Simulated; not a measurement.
# C4F6 on InAs (111)

The task, for InAs: adsorb C4F6 from several starts and take the binding apart.

The COD entry's cell or inner coordinates are ideal or old and differ from later refinements, so a difference from it is no clean test against experiment.

Program: an electronic-structure code. Level of theory: DFT PBE+D3(BJ), scalar-relativistic, plane waves, PAW. These are calculated values, not measurements.

2 further runs of the same task are left out: 2 set aside as unsound or not needed.

## Step 1: The starting structure

The structure is trigonal, space group P3m1 (No. 156). The conventional cell has a = 4.322 Å, b = 4.322 Å, c = 20.411 Å, α = 90.00°, β = 90.00°, γ = 120.00°. As (site symmetry 3m) is surrounded by 3 In at 2.65 Å. In (site symmetry 3m) is surrounded by 4 As at 2.65 to 2.86 Å. As (site symmetry 3m) is surrounded by 4 In at 2.58 to 2.86 Å. In (site symmetry 3m) is surrounded by 3 As at 2.58 Å.

As a file:

```xyz
16
Lattice="8.6439 0.0000 0.0000 -4.3219 7.4858 0.0000 0.0000 0.0000 20.4111" Properties=species:S:1:pos:R:3 pbc="T T T"
As    4.3219    0.0000    8.0000
As    2.1610    3.7429    8.0000
As    0.0000    0.0000    8.0000
As   -2.1610    3.7429    8.0000
In   -2.1610    6.2382    8.8822
In    0.0000    2.4953    8.8822
In    2.1610    6.2382    8.8822
In    4.3219    2.4953    8.8822
As    2.1610    6.2382   11.7397
As    4.3219    2.4953   11.7397
As   -2.1610    6.2382   11.7397
As    0.0000    2.4953   11.7397
In    0.0000    4.9905   12.4080
In    2.1610    1.2476   12.4080
In    4.3219    4.9905   12.4080
In    6.4829    1.2476   12.4080
```

Planes are indexed in the bulk's conventional cell (F-43m (No. 216)), a = 6.112 Å, b = 6.112 Å, c = 6.112 Å, α = 90.00°, β = 90.00°, γ = 90.00°.

It is a (111) slab, 4.4 Å thick as cut, with 16 Å of vacuum, in a 2×2 surface cell; its outer planes are In (top) and As (bottom). An earlier relaxation, lower half held, gave -83633.5766 eV, work function 3.08 eV (top face), 5.33 eV (bottom face), dipole along +c 0.805 e·Å per cell.

## Step 2: C4F6, donor, over a hollow (nearest As) site

input.yaml reads:

```yaml
crystal:
  lattice:
    - [8.6438581907, 0.0, 0.0]
    - [-4.3219290954, 7.4858007799, 0.0]
    - [0.0, 0.0, 28.4217504117]
  atoms:
    - { symbol: As, position: [0.5, 0.0, 0.2814745708] }
    - { symbol: As, position: [0.5, 0.5, 0.2814745708] }
    - { symbol: As, position: [0.0, 0.0, 0.2814745708] }
    - { symbol: As, position: [0.0, 0.5, 0.2814745708] }
    - { symbol: In, position: [0.1666666667, 0.8333333333, 0.3125145339] }
    - { symbol: In, position: [0.1666666667, 0.3333333333, 0.3125145339] }
    - { symbol: In, position: [0.6666666667, 0.8333333333, 0.3125145339] }
    - { symbol: In, position: [0.6666666667, 0.3333333333, 0.3125145339] }
    - { symbol: As, position: [0.6666666667, 0.8333333333, 0.4130534461] }
    - { symbol: As, position: [0.6666666667, 0.3333333333, 0.4130534461] }
    - { symbol: As, position: [0.1666666667, 0.8333333333, 0.4130534461] }
    - { symbol: As, position: [0.1666666667, 0.3333333333, 0.4130534461] }
    - { symbol: In, position: [0.3333333333, 0.6666666667, 0.4365665025] }
    - { symbol: In, position: [0.3333333333, 0.1666666667, 0.4365665025] }
    - { symbol: In, position: [0.8333333333, 0.6666666667, 0.4365665025] }
    - { symbol: In, position: [0.8333333333, 0.1666666667, 0.4365665025] }
    - { symbol: F, position: [-0.1075205255, 0.1439405325, 0.6189092479] }
    - { symbol: C, position: [-0.0306160703, 0.0409766934, 0.6232439563] }
    - { symbol: F, position: [0.0, 0.0, 0.6670484364] }
    - { symbol: C, position: [0.0151077997, -0.0202249037, 0.5856846933] }
    - { symbol: F, position: [0.0914826845, -0.1224846731, 0.5930980298] }
    - { symbol: C, position: [-0.0151077997, 0.0202249037, 0.5369297792] }
    - { symbol: F, position: [-0.091484903, 0.1224721556, 0.5295164426] }
    - { symbol: C, position: [0.0306160703, -0.0409766934, 0.4993705161] }
    - { symbol: F, position: [0.1075205255, -0.1439405325, 0.5037052245] }
    - { symbol: F, position: [0.0, 0.0, 0.455566036] }
basis:
  ecutwfc: 420
kpoints:
  mp_grid: { grid: [3, 3, 1] }
hamiltonian:
  xc: pbe
  dispersion: d3bj
scf:
  occupations: { method: gaussian, width: 0.1 }
output:
  forces: true
  eigenvalues: true
  write_density: true
  write_potential: true
  elf: true
  volumetric_format: npy
relax:
  adjacent_minimum: "off"
  f_tol: 0.04
  max_steps: 100
  constraints: [{ sites: [0, 1, 2, 3, 4, 5, 6, 7] }]
efield:
  axis: 3
  dipole_correction: true
  ramp_width: 0.04
```

Run with:

```sh
$ dft run input.yaml --threads 4 --pin off --max-ram 10240MiB --backend cpu --events-out ev --progress --plain --runs-dir out
```

Standard output:

```text
Warning: RAYON_NUM_THREADS=4 ignored (pool sized by the plan → 4); use --threads N
Engine: dft, x86_64-unknown-linux-gnu
Pseudopotentials: kind: paw
Pseudopotential: As, paw, valence charge 15, recommended cutoff 420 eV (normal), As.paw
Pseudopotential: In, paw, valence charge 13, recommended cutoff 420 eV (normal), In.paw
Pseudopotential: F, paw, valence charge 7, recommended cutoff 420 eV (normal), F.paw
Pseudopotential: C, paw, valence charge 4, recommended cutoff 420 eV (normal), C.paw
Functional definition: PBE
  parameter kappa = 0.804
  parameter beta = 0.06672455060314922
  exchange = pbe_x(kappa = kappa, mu = beta*pi^2/3)
  correlation = pbe_c(beta = beta)
Crystal: 26 atoms, lattice volume = 1839.063 Å³
Basis set: ecut = 420 eV, 35945 PW (Γ), exchange–correlation on 120×120×384 points (8 copies of the dense FFT grid, shifted against one another)
Bands: 170, of which v1, the nominal top of the filled ones, is band 141 counted from 1 (140 counted from 0)
Symmetry: 1 space group operations
Space group: P1 (ITA 1), of the structure as read, at distance tolerance 1.2e-4 Å
k-points: 5 of 9 (time reversal used)
Non-local potential: As, projectors of the file, l = 0: 2, l = 1: 2, l = 2: 3, l = 3: 1
Non-local potential: In, projectors of the file, l = 0: 2, l = 1: 2, l = 2: 2, l = 3: 2
Non-local potential: F, projectors of the file, l = 0: 2, l = 1: 2, l = 2: 1
Non-local potential: C, projectors of the file, l = 0: 2, l = 1: 2, l = 2: 1
PAW form: soft (Blöchl's): semilocal exchange-correlation on the pseudo side does not see the compensation charge
PAW one-centre angular grid: As, 590 points (default); XC on 64 Gauss nodes
PAW one-centre angular grid: In, 590 points (default); XC on 64 Gauss nodes
PAW one-centre angular grid: F, 110 points (default); XC on 64 Gauss nodes
PAW one-centre angular grid: C, 110 points (default); XC on 64 Gauss nodes
Initial density: superposition of atomic densities (neutral atoms: chi_scale 0, normalization atom), corrected by the library's trained network
Initial wavefunctions: pseudopotential atomic-orbital guess
Functional: x = pbe(κ = 0.804, μ = 0.2195149727645171), c = pbe(β = 0.06672455060314922)
SCF iter   1: F=—  HF=-89478.886399 eV  |F-HF|=—  |Δ(HF+E_count)|=         —  Δρ=3.36e-3  dr2=2.87e0  ethr=1.77e-3  p=0.435 e·Å  D=4.28e-2 V/Å  ΔV_dip=-1.22 eV  dr2_dipole=9.16e-1  V_vac-E_F(+/−)=4.05/5.27 eV  ⟨swp⟩=6.8  Hψ=3579  notcnv=0  defer=10
efield: sawtooth ramp at fractional position 0.9543 (placed from the atoms, in the widest stretch of the axis that holds none; the zero of the levels goes with the place), width 0.0400; the density the first Hamiltonian is built on has a dipole p = 0.435 e·Å; the dipole correction subtracts the counter field D = 4.28e-2 V/Å, which shifts the + side's vacuum level by -1.22 eV against the − side's; the planar-averaged density in the ramp window peaks in size at 1.3e-6 e/Å³
preconditioner: auto → LDOS  [insulator: Δε(μ)=0.188 eV  Ē_g=13.100 eV  σ=0.100 eV  W_gap=0.81  n_scr=252 (ndim 8)  ℏωp=11.9 eV  f_vac=0.666  D(μ)=1.44/eV (n_scr^D=2)  ε∞_Penn≈1.8  β→1.0]
SCF iter   2: F=—  HF=-89480.403675 eV  |F-HF|=—  |Δ(HF+E_count)|=    1.52e0  Δρ=1.47e-2  dr2=5.75e1  ethr=1.02e-3  p=1.308 e·Å  D=1.29e-1 V/Å  ΔV_dip=-3.66 eV  dr2_dipole=2.13e1  V_vac-E_F(+/−)=2.26/5.92 eV  ⟨swp⟩=3.0  Hψ=1675  notcnv=0  defer=109  recentre
SCF iter   3: F=—  HF=-89478.760033 eV  |F-HF|=—  |Δ(HF+E_count)|=    1.64e0  Δρ=2.45e-3  dr2=1.68e0  ethr=1.02e-3  p=0.524 e·Å  D=5.15e-2 V/Å  ΔV_dip=-1.46 eV  dr2_dipole=5.80e-1  V_vac-E_F(+/−)=3.85/5.32 eV  ⟨swp⟩=3.0  Hψ=1429  notcnv=0  defer=53
SCF iter   4: F=—  HF=-89478.627216 eV  |F-HF|=—  |Δ(HF+E_count)|=   1.33e-1  Δρ=1.48e-3  dr2=4.63e-1  ethr=5.96e-4  p=0.686 e·Å  D=6.75e-2 V/Å  ΔV_dip=-1.92 eV  dr2_dipole=1.68e-1  V_vac-E_F(+/−)=3.43/5.35 eV  ⟨swp⟩=1.4  Hψ=990  notcnv=0  defer=91
SCF iter   5: F=—  HF=-89478.571660 eV  |F-HF|=—  |Δ(HF+E_count)|=   5.56e-2  Δρ=8.53e-4  dr2=7.46e-2  ethr=1.64e-4  p=0.812 e·Å  D=7.98e-2 V/Å  ΔV_dip=-2.27 eV  dr2_dipole=2.85e-2  V_vac-E_F(+/−)=3.09/5.36 eV  ⟨swp⟩=2.0  Hψ=843  notcnv=0  defer=91
SCF iter   6: F=—  HF=-89478.580833 eV  |F-HF|=—  |Δ(HF+E_count)|=   9.17e-3  Δρ=1.40e-3  dr2=3.18e-1  ethr=2.65e-5  p=0.949 e·Å  D=9.34e-2 V/Å  ΔV_dip=-2.65 eV  dr2_dipole=1.18e-1  V_vac-E_F(+/−)=2.81/5.47 eV  ⟨swp⟩=2.4  Hψ=1493  notcnv=0  defer=105  recentre
SCF iter   7: F=—  HF=-89478.561802 eV  |F-HF|=—  |Δ(HF+E_count)|=   1.90e-2  Δρ=1.74e-4  dr2=1.49e-3  ethr=2.65e-5  p=0.878 e·Å  D=8.64e-2 V/Å  ΔV_dip=-2.46 eV  dr2_dipole=1.01e-5  V_vac-E_F(+/−)=2.93/5.39 eV  ⟨swp⟩=2.0  Hψ=1127  notcnv=0  defer=105
SCF iter   8: F=—  HF=-89478.562042 eV  |F-HF|=—  |Δ(HF+E_count)|=   2.40e-4  Δρ=9.95e-5  dr2=1.16e-3  ethr=5.30e-7  p=0.888 e·Å  D=8.74e-2 V/Å  ΔV_dip=-2.48 eV  dr2_dipole=4.08e-4  V_vac-E_F(+/−)=2.91/5.39 eV  ⟨swp⟩=2.0  Hψ=1451  notcnv=0  defer=105
SCF iter   9: F=—  HF=-89478.562039 eV  |F-HF|=—  |Δ(HF+E_count)|=   2.25e-6  Δρ=5.25e-5  dr2=3.04e-4  ethr=4.12e-7  p=0.881 e·Å  D=8.67e-2 V/Å  ΔV_dip=-2.46 eV  dr2_dipole=9.49e-5  V_vac-E_F(+/−)=2.92/5.39 eV  ⟨swp⟩=1.8  Hψ=833  notcnv=0  defer=105
SCF iter  10: F=-89478.562025 eV  HF=-89478.562031 eV  |F-HF|=6.33e-6  |Δ(HF+E_count)|=   8.49e-6  Δρ=1.77e-5  dr2=1.63e-5  ethr=1.42e-8  p=0.884 e·Å  D=8.70e-2 V/Å  ΔV_dip=-2.47 eV  dr2_dipole=4.69e-6  V_vac-E_F(+/−)=2.92/5.39 eV  ⟨swp⟩=22.0  Hψ=8996  notcnv=0
SCF 1 converged in 10 iterations: F = -89478.562025 eV  dr2 = 1.63e-5
relax step   1: F+E_penalty+E_count = -89478.56202465 eV  Δ(F+E_penalty+E_count) = +0.000e0 eV  max|allowed force component| = 1.628e0 eV/Å  Δτ_max = 0.0000 Å  (10 SCF iters, dr2 threshold 4.00e-5 eV, accepted)
[... from here on, the SCF cycles and remarks between the steps are left out, and one step in 2 is shown ...]
relax step   2: F+E_penalty+E_count = -89479.49616775 eV  Δ(F+E_penalty+E_count) = -9.341e-1 eV  max|allowed force component| = 1.234e0 eV/Å  Δτ_max = 0.1948 Å  (6 SCF iters, dr2 threshold 1.00e-4 eV, accepted)
relax step   4: F+E_penalty+E_count = -89480.56563659 eV  Δ(F+E_penalty+E_count) = -4.195e-1 eV  max|allowed force component| = 5.642e-1 eV/Å  Δτ_max = 0.1958 Å  (6 SCF iters, dr2 threshold 3.11e-5 eV, accepted)
relax step   6: F+E_penalty+E_count = -89481.04661156 eV  Δ(F+E_penalty+E_count) = -1.801e-1 eV  max|allowed force component| = 3.336e-1 eV/Å  Δτ_max = 0.1914 Å  (9 SCF iters, dr2 threshold 3.33e-5 eV, accepted)
relax step   8: F+E_penalty+E_count = -89481.31738100 eV  Δ(F+E_penalty+E_count) = -1.264e-1 eV  max|allowed force component| = 1.887e-1 eV/Å  Δτ_max = 0.2000 Å  (10 SCF iters, dr2 threshold 5.13e-5 eV, accepted)
relax step  10: F+E_penalty+E_count = -89481.47919894 eV  Δ(F+E_penalty+E_count) = -5.671e-2 eV  max|allowed force component| = 1.598e-1 eV/Å  Δτ_max = 0.1959 Å  (9 SCF iters, dr2 threshold 4.23e-6 eV, accepted)
relax step  12: F+E_penalty+E_count = -89481.55139385 eV  Δ(F+E_penalty+E_count) = -2.562e-2 eV  max|allowed force component| = 1.114e-1 eV/Å  Δτ_max = 0.1950 Å  (9 SCF iters, dr2 threshold 9.09e-6 eV, accepted)
relax step  14: F+E_penalty+E_count = -89481.56624666 eV  Δ(F+E_penalty+E_count) = -2.918e-3 eV  max|allowed force component| = 4.529e-2 eV/Å  Δτ_max = 0.1070 Å  (12 SCF iters, accepted)
relax step  15: F+E_penalty+E_count = -89481.56699714 eV  Δ(F+E_penalty+E_count) = -7.505e-4 eV  max|allowed force component| = 2.718e-2 eV/Å  Δτ_max = 0.0373 Å  (11 SCF iters, accepted)
WARN: The output density's exchange-correlation potential varies sharply where the density is thin. Do not read a vacuum level from v_tot or v_xc, or from such a field of the output density. On a cell that repeats whose density bears no net charge and no dipole along the vacuum's axis use v_es (v_loc + v_h of the components); under efield.dipole_correction with no amplitude use v_es + v_field, which holds any external_charges[].barrier, or the levels of the report's work_function block, which leave it out; under a non-zero efield.amplitude the vacuum is tilted and has no level; on a cell that repeats and bears such a dipole with no correction it is tilted too, and efield.dipole_correction with no amplitude gives each side of its ramp a level where efield: is served; in a cell that repeats whose density bears a net charge (total_charge, or a fill off its count) it is curved and has none; of a slab under crystal.periodic whose density bears no net charge use v_es, which has a level on each side, short of where the two are joined; of another it falls or rises all the way out and has none; of a slab beside external_charges read slab_vacuum_level instead, which it has where they leave it neutral. The grid or the basis barely resolves most such structure, and the values can differ between equally converged runs; as a rule a tighter scf.convergence.dr2_threshold does not remove it. Where the density itself ripples (under the LDA too) a higher basis.ecutwfc lessens it. The files hold the spikes' plane waves up to the density's cutoff. Files: v_tot_of_output_density and the like, and their columns of v_z.tsv (output.write_potential); v_xc_of_output_density and the like, and their columns of v_comp_z.tsv (output.write_potential_components). Measured: with its Gaussian average of σ = 0.25 Å subtracted twice, the exchange-correlation potential is over 0.1 eV at 5017 of the grid points where the equally averaged density (valence and model cores) is under 1e-3 e/Å³, and 1.02 eV at the most among them, at an averaged density of 8.6e-4 e/Å³. The input density's (outcome.potential() and, of a run that writes arrays, v_tot and v_xc) is over 0.1 eV, so measured, at 4971 points of its own thin density, 1.02 eV at the most. See output.write_potential in the manual, Limitations
SCF converged after 11 iterations
Free energy (F): -89481.566997 eV
Harris-Foulkes:  -89481.566997 eV  (|F-HF|=1.46e-10)
Internal energy: -89481.521708 eV  (E = F + TS)
E sigma→0 (E₀):  -89481.544353 eV
Entropy (-TS):   -0.045289 eV (-1.742 meV/atom)
Fermi energy:    -0.927073 eV
Dipole field:    D = 0.063831 V/Å  (p = 0.648739 e·Å, saw-weighted, corrected)
Work function:   Φ+ = 3.7694 eV   Φ− = 5.5836 eV
Levels:          The Fermi level and band energies are counted from a zero that moves with the ramp; work functions are not
--- Per-component energies (eV) ---
  E_band       = -5249.141574
  E_kinetic    = 4345.386402
  E_local      = -226331.399952  (includes V_loc(G=0)·N_el)
  E_nonlocal   = -1884.712376
  E_hartree    = 110914.021586
  E_xc         = -3011.238884
  E_vxc        = -2257.778191  (∫ρ·V_xc dr)
  E_paw        = -49511.917389  (= ΣΔE_a)
  E_vpaw       = -979.819991  (= ΣTr[D̂ρ^β])
  E_aug_tail   = 0.012574  (compensation charges beyond the density's cutoff)
  E_efield     = 0.020705  (sawtooth field / dipole correction)
  E_vefield    = 31.101911  (∫n·V_field dr)
  E_ewald      = 76002.030548
  E_disp       = -3.724922  (pairwise vdW)
  E_smearing   = -0.045289  (= −TS)
  E_closure    = 0.000000  (closes the sum)
  Σ components = -89481.566997   (vs F -89481.566997, Δ=0.00e0)
--- Forces (eV/Å), atoms counted from 1 ---
  atom   1  As     0.00277443     0.04689502     0.05947331
  atom   2  As     0.04199526    -0.02342080     0.06226759
  atom   3  As     0.00315273    -0.00105094     0.17404672
  atom   4  As    -0.03932354    -0.02475565     0.05952302
  atom   5  In     0.11135828    -0.06409648    -0.12860964
  atom   6  In    -0.00253398     0.12821749    -0.11427920
  atom   7  In    -0.11297790    -0.06204135    -0.11176133
  atom   8  In     0.00289239    -0.00151452    -0.00104625
  atom   9  As     0.00017278    -0.00208086    -0.00122786
  atom  10  As     0.00405244     0.00049056    -0.00138181
  atom  11  As    -0.00473872     0.00329231     0.00200059
  atom  12  As     0.00301599    -0.00211280    -0.00167359
  atom  13  In     0.00037026     0.00005355     0.01077502
  atom  14  In     0.00119417    -0.00083127    -0.00295520
  atom  15  In     0.00322314    -0.00489420    -0.00195111
  atom  16  In    -0.00627595     0.00477735    -0.00186872
  atom  17  F     -0.00281318     0.00079079    -0.00799519
  atom  18  C      0.00057856    -0.00503201     0.01133587
  atom  19  F     -0.00121868     0.00182576     0.00092232
  atom  20  C     -0.00282856     0.00354823     0.00051938
  atom  21  F      0.00251407     0.00149567    -0.00508098
  atom  22  C     -0.02281624     0.01872803     0.00065651
  atom  23  F      0.00845305    -0.00304114    -0.00439962
  atom  24  C      0.02428683    -0.02718190     0.01668920
  atom  25  F     -0.00515715     0.00264488    -0.00516038
  atom  26  F     -0.00943831     0.00933824    -0.00879952
  max |Σ_I F_I| component: 8.78e-5 eV/Å
--- Band table (eV; the first three rows and the last of 5) ---
[... 4 lines left out ...]
--- Relaxed structure (15 steps of the walk, 15 accepted, 0 SCFs on fresh bases) ---
  F+E_penalty+E_count = -89481.56699714 eV   max|allowed force component| = 2.718e-2 eV/Å
  atoms:
    - { symbol: As, position: [0.49999999999999994, 0.0, 0.28147457080000005] }
    - { symbol: As, position: [0.5, 0.5, 0.28147457080000005] }
    - { symbol: As, position: [0.0, 0.0, 0.28147457080000005] }
    - { symbol: As, position: [5.551115123125783e-17, 0.5, 0.28147457080000005] }
    - { symbol: In, position: [0.16666666670000008, 0.8333333333, 0.31251453390000006] }
    - { symbol: In, position: [0.1666666667, 0.3333333333, 0.31251453390000006] }
    - { symbol: In, position: [0.6666666667000001, 0.8333333333, 0.31251453390000006] }
    - { symbol: In, position: [0.6666666666999999, 0.3333333333, 0.31251453390000006] }
    - { symbol: As, position: [0.636817059078366, 0.8179139700910545, 0.41114254257615435] }
    - { symbol: As, position: [0.6675586574982914, 0.33306099762907926, 0.4129049848811135] }
    - { symbol: As, position: [0.18314583143518065, 0.8175560360602703, 0.41087064858683875] }
    - { symbol: As, position: [0.18264393942930215, 0.36376927202907977, 0.41108980008201607] }
    - { symbol: In, position: [0.33391737739734745, 0.6663353173200891, 0.46676654945997936] }
    - { symbol: In, position: [0.3198815578766864, 0.15923830318801604, 0.42309511532915534] }
    - { symbol: In, position: [0.8415037497548857, 0.6808592479306697, 0.4230711671284286] }
    - { symbol: In, position: [0.8413735612244797, 0.15922686489772145, 0.42380657866013305] }
    - { symbol: F, position: [-0.14513053426735872, 0.17814689949949675, 0.6782719819534904] }
    - { symbol: C, position: [-0.06853989906188801, 0.08025781603879692, 0.6842390418454907] }
    - { symbol: F, position: [-0.05060104229256587, 0.05323652233298628, 0.7292363054054077] }
    - { symbol: C, position: [-0.013096216507750632, 0.013436142991675696, 0.6494632180612645] }
    - { symbol: F, position: [0.06109104922012828, -0.08547290119329154, 0.6624114915243269] }
    - { symbol: C, position: [-0.023214085872141993, 0.037002382223167284, 0.5993628163462168] }
    - { symbol: F, position: [-0.08559532137641533, 0.14624822608243804, 0.5864408800937699] }
    - { symbol: C, position: [0.023746734036720066, -0.0372212859852408, 0.5645715455361701] }
    - { symbol: F, position: [0.08552346209817027, -0.1481316489144064, 0.5703074368858975] }
    - { symbol: F, position: [0.011905111104000674, -0.004445453875701911, 0.5195445301709537] }
```

Run time: 9 min. Hardware: 4 threads of Intel Xeon 6975P-C (Granite Rapids), shared host; peak memory 5.9 GiB.

The steps of the relaxation:

```csv
step,energy from step 1 (eV/cell),largest force component (eV/Å)
1,0.0000,1.6280
2,-0.9341,1.2340
3,-1.5841,0.4664
4,-2.0036,0.5642
5,-2.3045,0.3209
6,-2.4846,0.3336
7,-2.6289,0.2749
8,-2.7554,0.1887
9,-2.8605,0.1108
10,-2.9172,0.1598
11,-2.9638,0.1235
12,-2.9894,0.1114
13,-3.0013,0.0508
14,-3.0042,0.0453
15,-3.0050,0.0272
```

Step 1 is the start.

The cell repeats along c, and a dipole correction in the vacuum removes the field between the copies.

Atoms 1, 2, 3, 4, 5, 6, 7, 8, counted from 1, stay fixed.

From the log: work function 3.77 eV (top face), 5.58 eV (bottom face); dipole along +c 0.649 e·Å per cell.

Density in a lattice plane of the grid's cell (edges 8.64 and 28.42 Å, at 0.000 of the third edge), which holds As and C and F.

Ten even steps from '0' (0.00 e/Å³) to '9' (5.47 e/Å³):
```
00000000
00000000
00000000
00000000
00000000
00000001
21000000
20000001
20000000
40000000
00000000
00000000
00000000
90009000
10001000
00000000
00000000
00000000
00000000
00000000
```
Columns run along the first of these edges and rows up along the second, over one cell in 8 and 20 even steps from the bottom left corner. Atoms in the plane (fractional): As at (0.50, 0.28), As at (0.00, 0.28), C at (0.99, 0.65), F at (0.01, 0.52).

ELF in the same plane.

Ten even steps from '0' (0.00) to '9' (0.78):
```
00000000
00000000
00000000
00000000
70000019
12000006
08200008
51000016
63000000
95000001
02520253
03630363
22212122
48384838
98089808
51015101
00000000
00000000
00000000
00000000
```
Columns run along the first of these edges and rows up along the second, over one cell in 8 and 20 even steps from the bottom left corner. Atoms in the plane (fractional): As at (0.50, 0.28), As at (0.00, 0.28), C at (0.99, 0.65), F at (0.01, 0.52).

Both are smooth fields of the valence electrons: close to the nuclei they are not physical.

Maxima of ELF outside the ion cores: 0.94 on the C–C line, 0.6 Å from C; 0.94 outside the outer layer, 0.8 Å from C; 0.94 beside C, off the lines to its neighbours, 0.7 Å from C.

(Part 1 of 3 ends here.)
